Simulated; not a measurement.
# Zn3N: from a guess to a relaxed structure, part 2 of 4

The task: take a trial cell of Zn3N to zero force and stress.

DFT PBE, scalar-relativistic, plane waves, PAW. Earlier steps stand in the parts before.

## Step 4: Rough relaxation on the coarse mesh

Contents of input.yaml:

```yaml
crystal:
  lattice:
    - [5.40089394, 0.0, 0.0]
    - [-2.70044697, 4.67731135, 0.0]
    - [0.0, 0.0, 9.27148242]
  atoms:
    - { symbol: Zn, position: [0.82957199, 0.65914398, 0.33744108] }
    - { symbol: Zn, position: [0.82957199, 0.17042801, 0.33744108] }
    - { symbol: Zn, position: [0.34085602, 0.17042801, 0.33744108] }
    - { symbol: Zn, position: [0.65914398, 0.82957199, 0.66255892] }
    - { symbol: Zn, position: [0.17042801, 0.82957199, 0.66255892] }
    - { symbol: Zn, position: [0.17042801, 0.34085602, 0.66255892] }
    - { symbol: Zn, position: [0.82957199, 0.65914398, 0.16255892] }
    - { symbol: Zn, position: [0.82957199, 0.17042801, 0.16255892] }
    - { symbol: Zn, position: [0.34085602, 0.17042801, 0.16255892] }
    - { symbol: Zn, position: [0.65914398, 0.82957199, 0.83744108] }
    - { symbol: Zn, position: [0.17042801, 0.82957199, 0.83744108] }
    - { symbol: Zn, position: [0.17042801, 0.34085602, 0.83744108] }
    - { symbol: "N", position: [0.0, 0.0, 0.5] }
    - { symbol: "N", position: [0.0, 0.0, 0.0] }
    - { symbol: "N", position: [0.66666667, 0.33333333, 0.25] }
    - { symbol: "N", position: [0.33333333, 0.66666667, 0.75] }
basis:
  ecutwfc: 420
kpoints:
  mp_grid: { grid: [6, 6, 2] }
hamiltonian:
  xc: pbe
scf:
  occupations: { method: gaussian, width: 0.1 }
  lower_state_search: "off"
output:
  forces: true
  stress: true
  eigenvalues: true
relax:
  adjacent_minimum: "off"
  f_tol: 0.04
  max_steps: 70
  cell: { stress_tol: 0.4 }
```

The run is started by

```sh
$ dft run input.yaml --threads 1 --pin off --max-ram 2560MiB --backend cpu --events-out ev --progress --plain --runs-dir out
```

Log:

```text
Warning: RAYON_NUM_THREADS=1 ignored (pool sized by the plan → 1); use --threads N
Engine: dft, aarch64-unknown-linux-gnu
Pseudopotentials: kind: paw
Pseudopotential: Zn, paw, valence charge 12, recommended cutoff 420 eV (normal), Zn.paw
Pseudopotential: N, paw, valence charge 5, recommended cutoff 420 eV (normal), N.paw
Functional definition: PBE
  parameter kappa = 0.804
  parameter beta = 0.06672455060314922
  exchange = pbe_x(kappa = kappa, mu = beta*pi^2/3)
  correlation = pbe_c(beta = beta)
Crystal: 16 atoms, lattice volume = 234.213 Å³
Basis set: ecut = 420 eV, 4501 PW (Γ), exchange–correlation on 80×80×128 points (8 copies of the dense FFT grid, shifted against one another)
Bands: 99, of which v1, the nominal top of the filled ones, is band 82 counted from 1 (81 counted from 0)
Symmetry: 24 space group operations
Space group: P63/mmc (ITA 194), of the structure as read, at distance tolerance 6.2e-5 Å
k-points: 14 of 72
Non-local potential: Zn, projectors of the file, l = 0: 2, l = 1: 2, l = 2: 3, l = 3: 1
Non-local potential: N, projectors of the file, l = 0: 2, l = 1: 2, l = 2: 1
PAW form: soft (Blöchl's): semilocal exchange-correlation on the pseudo side does not see the compensation charge
PAW one-centre angular grid: Zn, 590 points (default); XC on 64 Gauss nodes
PAW one-centre angular grid: N, 110 points (default); XC on 64 Gauss nodes
Initial density: superposition of atomic densities (neutral atoms: chi_scale 0, normalization atom), corrected by the library's trained network
Initial wavefunctions: pseudopotential atomic-orbital guess
Functional: x = pbe(κ = 0.804, μ = 0.2195149727645171), c = pbe(β = 0.06672455060314922)
SCF iter   1: F=—  HF=-41306.639212 eV  |F-HF|=—  |Δ(HF+E_count)|=         —  Δρ=1.42e-2  dr2=6.43e-1  ethr=1.77e-3  ⟨swp⟩=5.9  Hψ=6132  notcnv=0  defer=21
preconditioner: auto → LDOS  [insulator: Δε(μ)=0.162 eV  Ē_g=11.800 eV  σ=0.100 eV  W_gap=0.69  n_scr=66 (ndim 8)  ℏωp=31.1 eV  f_vac=0.088  D(μ)=6.46/eV (n_scr^D=36)  ε∞_Penn≈7.9  β→1.0]
SCF iter   2: F=—  HF=-41306.543084 eV  |F-HF|=—  |Δ(HF+E_count)|=   9.61e-2  Δρ=8.36e-3  dr2=1.24e-1  ethr=3.92e-4  ⟨swp⟩=2.0  Hψ=2792  notcnv=0  defer=134
SCF iter   3: F=—  HF=-41306.530685 eV  |F-HF|=—  |Δ(HF+E_count)|=   1.24e-2  Δρ=7.49e-3  dr2=6.83e-2  ethr=7.58e-5  ⟨swp⟩=2.0  Hψ=2474  notcnv=0  defer=134
SCF iter   4: F=—  HF=-41306.501196 eV  |F-HF|=—  |Δ(HF+E_count)|=   2.95e-2  Δρ=1.96e-3  dr2=1.45e-2  ethr=4.16e-5  ⟨swp⟩=2.0  Hψ=2696  notcnv=0  defer=134
SCF iter   5: F=—  HF=-41306.497256 eV  |F-HF|=—  |Δ(HF+E_count)|=   3.94e-3  Δρ=6.38e-4  dr2=1.41e-3  ethr=8.82e-6  ⟨swp⟩=2.1  Hψ=2257  notcnv=0  defer=134
SCF iter   6: F=—  HF=-41306.496944 eV  |F-HF|=—  |Δ(HF+E_count)|=   3.12e-4  Δρ=1.31e-4  dr2=7.64e-5  ethr=8.62e-7  ⟨swp⟩=2.0  Hψ=2347  notcnv=0  defer=134
SCF iter   7: F=—  HF=-41306.494829 eV  |F-HF|=—  |Δ(HF+E_count)|=   2.12e-3  Δρ=4.04e-5  dr2=2.45e-6  ethr=4.66e-8  ⟨swp⟩=2.0  Hψ=2378  notcnv=0  defer=134
SCF iter   8: F=-41306.494829 eV  HF=-41306.494829 eV  |F-HF|=6.25e-8  |Δ(HF+E_count)|=   8.26e-7  Δρ=6.43e-6  dr2=6.75e-8  ethr=6.10e-11  ⟨swp⟩=10.9  Hψ=8832  notcnv=0
SCF 1 converged in 8 iterations: F = -41306.494829 eV  dr2 = 6.75e-8
relax step   1: F+E_penalty+E_count = -41306.49482939 eV  Δ(F+E_penalty+E_count) = +0.000e0 eV  max|allowed force component| = 2.918e1 eV/Å  Δτ_max = 0.0000 Å  P = +86.071 GPa  Ω = 234.213 Å³  (8 SCF iters, dr2 threshold 1.00e-7 eV, accepted)
[... from here on, the SCF cycles and remarks between the steps are left out ...]
relax step   2: F+E_penalty+E_count = -41340.98214731 eV  Δ(F+E_penalty+E_count) = -3.449e1 eV  max|allowed force component| = 9.009e0 eV/Å  Δτ_max = 0.1195 Å  P = +32.872 GPa  Ω = 247.541 Å³  energy of the carried Pulay correction = -2.839e-2 eV  (9 SCF iters, dr2 threshold 1.60e-6 eV, accepted)
relax step   3: F+E_penalty+E_count = -41348.73395409 eV  Δ(F+E_penalty+E_count) = -7.752e0 eV  max|allowed force component| = 4.478e0 eV/Å  Δτ_max = 0.0601 Å  P = +15.501 GPa  Ω = 265.300 Å³  energy of the carried Pulay correction = -6.387e-2 eV  (7 SCF iters, dr2 threshold 1.60e-6 eV, accepted)
relax step   4: F+E_penalty+E_count = -41352.82937739 eV  Δ(F+E_penalty+E_count) = -4.095e0 eV  max|allowed force component| = 1.134e0 eV/Å  Δτ_max = 0.2000 Å  P = +6.814 GPa  Ω = 268.179 Å³  energy of the carried Pulay correction = -6.938e-2 eV  (8 SCF iters, dr2 threshold 1.60e-6 eV, accepted)
relax step   5: F+E_penalty+E_count = -41353.48729954 eV  Δ(F+E_penalty+E_count) = -6.579e-1 eV  max|allowed force component| = 5.054e-1 eV/Å  Δτ_max = 0.0288 Å  P = +2.213 GPa  Ω = 278.638 Å³  energy of the carried Pulay correction = -8.891e-2 eV  (7 SCF iters, dr2 threshold 1.60e-6 eV, accepted)
relax step   6: F+E_penalty+E_count = -41353.77918574 eV  Δ(F+E_penalty+E_count) = -2.919e-1 eV  max|allowed force component| = 2.053e-1 eV/Å  Δτ_max = 0.0888 Å  P = -0.470 GPa  Ω = 285.470 Å³  energy of the carried Pulay correction = -1.012e-1 eV  (7 SCF iters, dr2 threshold 1.60e-6 eV, accepted)
relax step   7: F+E_penalty+E_count = -41353.86493775 eV  Δ(F+E_penalty+E_count) = -8.575e-2 eV  max|allowed force component| = 2.575e-1 eV/Å  Δτ_max = 0.0589 Å  P = -0.735 GPa  Ω = 286.448 Å³  energy of the carried Pulay correction = -1.030e-1 eV  (7 SCF iters, dr2 threshold 1.60e-6 eV, accepted)
relax step   8: F+E_penalty+E_count = -41354.20469301 eV  Δ(F+E_penalty+E_count) = -3.398e-1 eV  max|allowed force component| = 2.007e-1 eV/Å  Δτ_max = 0.1321 Å  P = -0.477 GPa  Ω = 286.239 Å³  energy of the carried Pulay correction = -1.026e-1 eV  (7 SCF iters, dr2 threshold 1.60e-6 eV, accepted)
relax step   9: F+E_penalty+E_count = -41354.62809257 eV  Δ(F+E_penalty+E_count) = -4.234e-1 eV  max|allowed force component| = 5.277e-1 eV/Å  Δτ_max = 0.1658 Å  P = +1.403 GPa  Ω = 283.440 Å³  energy of the carried Pulay correction = -9.761e-2 eV  (8 SCF iters, dr2 threshold 1.60e-6 eV, accepted)
relax step  10: F+E_penalty+E_count = -41354.87925590 eV  Δ(F+E_penalty+E_count) = -2.512e-1 eV  max|allowed force component| = 5.104e-1 eV/Å  Δτ_max = 0.1090 Å  P = +0.393 GPa  Ω = 286.949 Å³  energy of the carried Pulay correction = -1.039e-1 eV  (7 SCF iters, dr2 threshold 1.60e-6 eV, accepted)
relax step  11: F+E_penalty+E_count = -41354.72662379 eV  Δ(F+E_penalty+E_count) = +1.526e-1 eV  max|allowed force component| = 5.995e-1 eV/Å  Δτ_max = 0.0797 Å  P = -1.516 GPa  Ω = 292.967 Å³  energy of the carried Pulay correction = -1.144e-1 eV  (7 SCF iters, dr2 threshold 1.60e-6 eV, rejected (line search))
relax step  12: F+E_penalty+E_count = -41354.97936918 eV  Δ(F+E_penalty+E_count) = -1.001e-1 eV  max|allowed force component| = 1.128e-2 eV/Å  Δτ_max = 0.0233 Å  P = +0.000 GPa  Ω = 288.600 Å³  energy of the carried Pulay correction = -1.068e-1 eV  (9 SCF iters, accepted)
relax step  13: F+E_penalty+E_count = -41355.26246003 eV  Δ(F+E_penalty+E_count) = -2.831e-1 eV  max|allowed force component| = 1.920e-2 eV/Å  Δτ_max = 0.0000 Å  P = +1.011 GPa  Ω = 288.600 Å³  stress off target by 1.21e0 GPa  SCF on the basis re-selected at this cell (its energy is not comparable with the rows above)  (8 SCF iters)
relax step  14: F+E_penalty+E_count = -41355.27423834 eV  Δ(F+E_penalty+E_count) = -1.178e-2 eV  max|allowed force component| = 3.702e-2 eV/Å  Δτ_max = 0.0224 Å  P = -0.052 GPa  Ω = 293.409 Å³  energy of the carried Pulay correction = -6.886e-3 eV  (6 SCF iters, dr2 threshold 1.60e-6 eV, accepted)
relax step  15: F+E_penalty+E_count = -41355.28115305 eV  Δ(F+E_penalty+E_count) = -6.915e-3 eV  max|allowed force component| = 3.689e-2 eV/Å  Δτ_max = 0.0000 Å  P = -0.061 GPa  Ω = 293.409 Å³  stress off target by 1.06e-1 GPa  SCF on the basis re-selected at this cell (its energy is not comparable with the rows above)  (6 SCF iters)
basis re-selected at this cell: Δ(F+E_penalty+E_count) = -6.915e-3 eV, ΔP = -0.010 GPa vs the last step (what re-selecting the basis moved, of the pressure what is left beyond the Pulay correction that the steps carried, after the strain that the cell walked since its last selection, with what the two solves' SCF thresholds leave and, on support functions, any second-order correction that the steps lacked; it is no measure of the basis error at this ecutwfc). This SCF's stress stands 1.06e-1 GPa from its target on what of the cell is left free (relax.cell.stress_tol is 4.00e-1 GPa) and its largest allowed force component is 3.69e-2 eV/Å (relax.f_tol is 4.00e-2 eV/Å): within both
SCF converged after 6 iterations
Free energy (F): -41355.281153 eV
Harris-Foulkes:  -41355.281153 eV  (|F-HF|=6.67e-8)
Internal energy: -41355.264536 eV  (E = F + TS)
E sigma→0 (E₀):  -41355.272844 eV
Entropy (-TS):   -0.016617 eV (-1.039 meV/atom)
Fermi energy:    6.763598 eV
--- Per-component energies (eV) ---
  E_band       = -44.159892
  E_kinetic    = 2070.633589
  E_local      = -25531.178152  (includes V_loc(G=0)·N_el)
  E_nonlocal   = 7538.169555
  E_hartree    = 10803.080305
  E_xc         = -1879.405122
  E_vxc        = -918.790877  (∫ρ·V_xc dr)
  E_paw        = -22424.587298  (= ΣΔE_a)
  E_vpaw       = -4809.150547  (= ΣTr[D̂ρ^β])
  E_aug_tail   = -0.004144  (compensation charges beyond the density's cutoff)
  E_ewald      = -11931.973269
  E_smearing   = -0.016617  (= −TS)
  E_closure    = 0.000000  (closes the sum)
  Σ components = -41355.281153   (vs F -41355.281153, Δ=0.00e0)
--- Forces (eV/Å), atoms counted from 1 ---
  atom   1  Zn    -0.00000000     0.01370682    -0.03688636
  atom   2  Zn     0.01187045    -0.00685341    -0.03688636
  atom   3  Zn    -0.01187045    -0.00685341    -0.03688636
  atom   4  Zn     0.01187045     0.00685341     0.03688636
  atom   5  Zn    -0.01187045     0.00685341     0.03688636
  atom   6  Zn     0.00000000    -0.01370682     0.03688636
  atom   7  Zn    -0.00000000     0.01370682     0.03688636
  atom   8  Zn     0.01187045    -0.00685341     0.03688636
  atom   9  Zn    -0.01187045    -0.00685341     0.03688636
  atom  10  Zn     0.01187045     0.00685341    -0.03688636
  atom  11  Zn    -0.01187045     0.00685341    -0.03688636
  atom  12  Zn     0.00000000    -0.01370682    -0.03688636
  atom  13  N      0.00000000    -0.00000000     0.00000000
  atom  14  N      0.00000000     0.00000000     0.00000000
  atom  15  N      0.00000000     0.00000000     0.00000000
  atom  16  N      0.00000000    -0.00000000     0.00000000
  max |Σ_I F_I| component: 2.26e-17 eV/Å
--- Stress (GPa, compression-positive) ---
       -0.039126      -0.000000       0.000000
       -0.000000      -0.039126       0.000000
        0.000000       0.000000      -0.105705
  P = ⅓ Tr σ = -0.0613 GPa (-0.613 kbar)
--- Band table (eV; the first three rows and the last of 14) ---
  k-point 0: bands = ["-8.6389", "-8.2839", "-8.2002", "-7.8539", "-1.8473", "-1.8065", "-1.8065", "-1.5970", "-1.5970", "-1.5460", "-1.4376", "-1.2396", "-1.2396", "-1.2297", "-1.2128", "-1.2128", "-1.1560", "-1.1560", "-1.1419", "-1.1096", "-1.0253", "-1.0253", "-0.9921", "-0.9723", "-0.9491", "-0.9204", "-0.9187", "-0.9187", "-0.9146", "-0.8912", "-0.8291", "-0.8291", "-0.7609", "-0.7609", "-0.7435", "-0.7057", "-0.7057", "-0.6118", "-0.6118", "-0.5937", "-0.5937", "-0.5385", "-0.5385", "-0.4407", "-0.4407", "-0.4267", "-0.3774", "-0.3648", "-0.3648", "-0.3577", "-0.3450", "-0.3450", "-0.3297", "-0.3297", "-0.3099", "-0.3060", "-0.3060", "-0.2933", "-0.2933", "-0.2889", "-0.2159", "-0.2159", "0.0109", "0.0870", "0.1016", "1.7900", "1.8089", "1.8089", "1.9492", "2.0649", "2.0649", "2.3313", "2.3313", "2.9496", "3.1522", "3.1522", "3.9302", "4.9231", "4.9231", "5.3560", "5.9668", "5.9668", "6.1974", "7.3873", "7.6030", "8.5133", "9.1697", "9.1697", "9.1835", "9.1835", "9.4829", "9.4829", "11.2698", "11.5179", "11.5698", "11.5698", "11.5717", "11.5717", "11.6072"]
[... 3 lines left out ...]
--- Relaxed structure (13 steps of the walk, 12 accepted, 2 SCFs on fresh bases) ---
  F+E_penalty+E_count = -41355.28115305 eV   max|allowed force component| = 3.689e-2 eV/Å   (the final SCF, on the basis selected at the relaxed cell)
  cell:  # Å, volume = 293.4090 Å³
    - [6.101618115414673, 0.0, 0.0]
    - [-3.0508090577073363, 5.2841562921404375, 0.0]
    - [0.0, 0.0, 9.100237359716974]
  atoms:
    - { symbol: Zn, position: [0.8051931180898801, 0.6103862361797602, 0.4225970535575492] }
    - { symbol: Zn, position: [0.8051931180898801, 0.19480688191011997, 0.4225970535575492] }
    - { symbol: Zn, position: [0.38961376382023993, 0.19480688191011997, 0.4225970535575492] }
    - { symbol: Zn, position: [0.6103862361797602, 0.8051931180898801, 0.5774029464424508] }
    - { symbol: Zn, position: [0.19480688191011997, 0.8051931180898801, 0.5774029464424508] }
    - { symbol: Zn, position: [0.19480688191011997, 0.38961376382023993, 0.5774029464424508] }
    - { symbol: Zn, position: [0.8051931180898801, 0.6103862361797602, 0.07740294644245087] }
    - { symbol: Zn, position: [0.8051931180898801, 0.19480688191011997, 0.07740294644245087] }
    - { symbol: Zn, position: [0.38961376382023993, 0.19480688191011997, 0.07740294644245088] }
    - { symbol: Zn, position: [0.6103862361797602, 0.8051931180898801, 0.9225970535575491] }
    - { symbol: Zn, position: [0.19480688191011997, 0.8051931180898801, 0.9225970535575491] }
    - { symbol: Zn, position: [0.19480688191011997, 0.38961376382023993, 0.9225970535575491] }
    - { symbol: N, position: [4.399746343060065e-19, -3.245204193298609e-19, 0.5] }
    - { symbol: N, position: [4.399746343060067e-19, -3.2452041932986048e-19, -6.548609910343573e-19] }
    - { symbol: N, position: [0.6666666666666667, 0.33333333333333337, 0.25] }
    - { symbol: N, position: [0.33333333333333337, 0.6666666666666667, 0.75] }
```

Wall time 6.7 min (1 thread of Arm Neoverse V1, shared host); peak memory 0.72 GiB.

Step by step:

```
step  energy from step 1 (eV/cell)  largest force component (eV/Å)  pressure (GPa)  volume (Å³)
   1                        0.0000                         29.1811           86.07       234.21
   2                      -34.4873                          9.0089           32.87       247.54
   3                      -42.2391                          4.4777           15.50       265.30
   4                      -46.3345                          1.1341            6.81       268.18
   5                      -46.9925                          0.5054            2.21       278.64
   6                      -47.2844                          0.2053           -0.47       285.47
   7                      -47.3701                          0.2575           -0.73       286.45
   8                      -47.7099                          0.2007           -0.48       286.24
   9                      -48.1333                          0.5277            1.40       283.44
  10                      -48.3844                          0.5104            0.39       286.95
  11                      -48.2318                          0.5995           -1.52       292.97
  12                      -48.4845                          0.0113            0.00       288.60
  13                      -48.7676                          0.0192            1.01       288.60
  14                      -48.7794                          0.0370           -0.05       293.41
  15                      -48.7863                          0.0369           -0.06       293.41
```

Step 1 is the start. Steps 13, 15 each repeat the geometry before them on a plane-wave basis chosen anew, so the energy can jump there without any move. Step 11 was tried and not accepted.

|  | before | after | change |
| --- | --- | --- | --- |
| a (Å) | 5.401 | 6.102 | +13.0 % |
| b (Å) | 5.401 | 6.102 | +13.0 % |
| c (Å) | 9.271 | 9.100 | -1.8 % |
| volume (Å³/atom) | 14.64 | 18.34 | +25.3 % |
| shortest distance (Å) | 1.621 | 2.147 | +32.4 % |
| space group (0.01 Å) | P6_3/mmc | P6_3/mmc | same |

The run keeps the 24 symmetry operations of the start, so it could not have lowered the symmetry.

## Step 5: Spin check on a coarse mesh

Contents of input.yaml:

```yaml
crystal:
  lattice:
    - [6.1016181154, 0.0, 0.0]
    - [-3.0508090577, 5.2841562921, 0.0]
    - [0.0, 0.0, 9.1002373597]
  atoms:
    - { symbol: Zn, position: [0.8051931181, 0.6103862362, 0.4225970536] }
    - { symbol: Zn, position: [0.8051931181, 0.1948068819, 0.4225970536] }
    - { symbol: Zn, position: [0.3896137638, 0.1948068819, 0.4225970536] }
    - { symbol: Zn, position: [0.6103862362, 0.8051931181, 0.5774029464] }
    - { symbol: Zn, position: [0.1948068819, 0.8051931181, 0.5774029464] }
    - { symbol: Zn, position: [0.1948068819, 0.3896137638, 0.5774029464] }
    - { symbol: Zn, position: [0.8051931181, 0.6103862362, 0.0774029464] }
    - { symbol: Zn, position: [0.8051931181, 0.1948068819, 0.0774029464] }
    - { symbol: Zn, position: [0.3896137638, 0.1948068819, 0.0774029464] }
    - { symbol: Zn, position: [0.6103862362, 0.8051931181, 0.9225970536] }
    - { symbol: Zn, position: [0.1948068819, 0.8051931181, 0.9225970536] }
    - { symbol: Zn, position: [0.1948068819, 0.3896137638, 0.9225970536] }
    - { symbol: "N", position: [0.0, 0.0, 0.5], spin: 1.0 }
    - { symbol: "N", position: [0.0, 0.0, 0.0], spin: 1.0 }
    - { symbol: "N", position: [0.6666666667, 0.3333333333, 0.25], spin: 1.0 }
    - { symbol: "N", position: [0.3333333333, 0.6666666667, 0.75], spin: 1.0 }
basis:
  ecutwfc: 420
kpoints:
  mp_grid: { grid: [3, 3, 2] }
hamiltonian:
  xc: pbe
scf:
  occupations: { method: gaussian, width: 0.1 }
  lower_state_search: "off"
output:
  forces: true
  stress: true
  eigenvalues: true
  populations: true
magnetization:
  spin_polarized: true
```

The run is started by

```sh
$ dft run input.yaml --threads 1 --pin off --max-ram 2560MiB --backend cpu --events-out ev --progress --plain --runs-dir out
```

Log, cut to the lines that bear on the results:

```text
[...]
SCF converged after 16 iterations
Magnetization: -0.0000 μB (82.0000 up, 82.0000 down)
Absolute magnetization: 0.0000 μB (∫|ρ↑−ρ↓|, with the PAW one-centre terms)
Spin contamination: 0.0000 ħ² per cell (⟨S²⟩ above its minimum at these occupations)
[...]
Free energy (F): -41355.259248 eV
[...]
E sigma→0 (E₀):  -41355.250125 eV
Entropy (-TS):   -0.018246 eV (-1.140 meV/atom)
Fermi energy:    6.700718 eV
[...]
     3     Zn     11.1087     0.0000
     4     Zn     11.1087     0.0000
     5     Zn     11.1087     0.0000
     6     Zn     11.1087     0.0000
     7     Zn     11.1087     0.0000
     8     Zn     11.1087     0.0000
     9     Zn     11.1087     0.0000
    10     Zn     11.1087     0.0000
    11     Zn     11.1087     0.0000
    12      N      6.5591    -0.0000
    13      N      6.5591    -0.0000
    14      N      6.5953    -0.0000
    15      N      6.5953    -0.0000
  spilling = 0.026749 (of n_electrons = 164.000000)
```

It took 44 s on 1 thread of Arm Neoverse V1, shared host; peak memory 0.79 GiB.

Site by site:

| atom | Löwdin electrons |
| --- | --- |
| Zn1 | 11.11 |
| Zn2 | 11.11 |
| Zn3 | 11.11 |
| Zn4 | 11.11 |
| Zn5 | 11.11 |
| Zn6 | 11.11 |
| Zn7 | 11.11 |
| Zn8 | 11.11 |
| Zn9 | 11.11 |
| Zn10 | 11.11 |
| Zn11 | 11.11 |
| Zn12 | 11.11 |
| N13 | 6.56 |
| N14 | 6.56 |
| N15 | 6.60 |
| N16 | 6.60 |

The Löwdin counts miss 4.39 of the 164 electrons, which the atomic orbitals do not span, so they are no charges.

The same cell is solved with trial moments on N. The largest site moment that stays is 0.00 μB and the cell's total 0.00 μB. The workflow keeps spin only above 0.25 μB on a site, so the next run goes without spin.

[end of part 2 of 4]
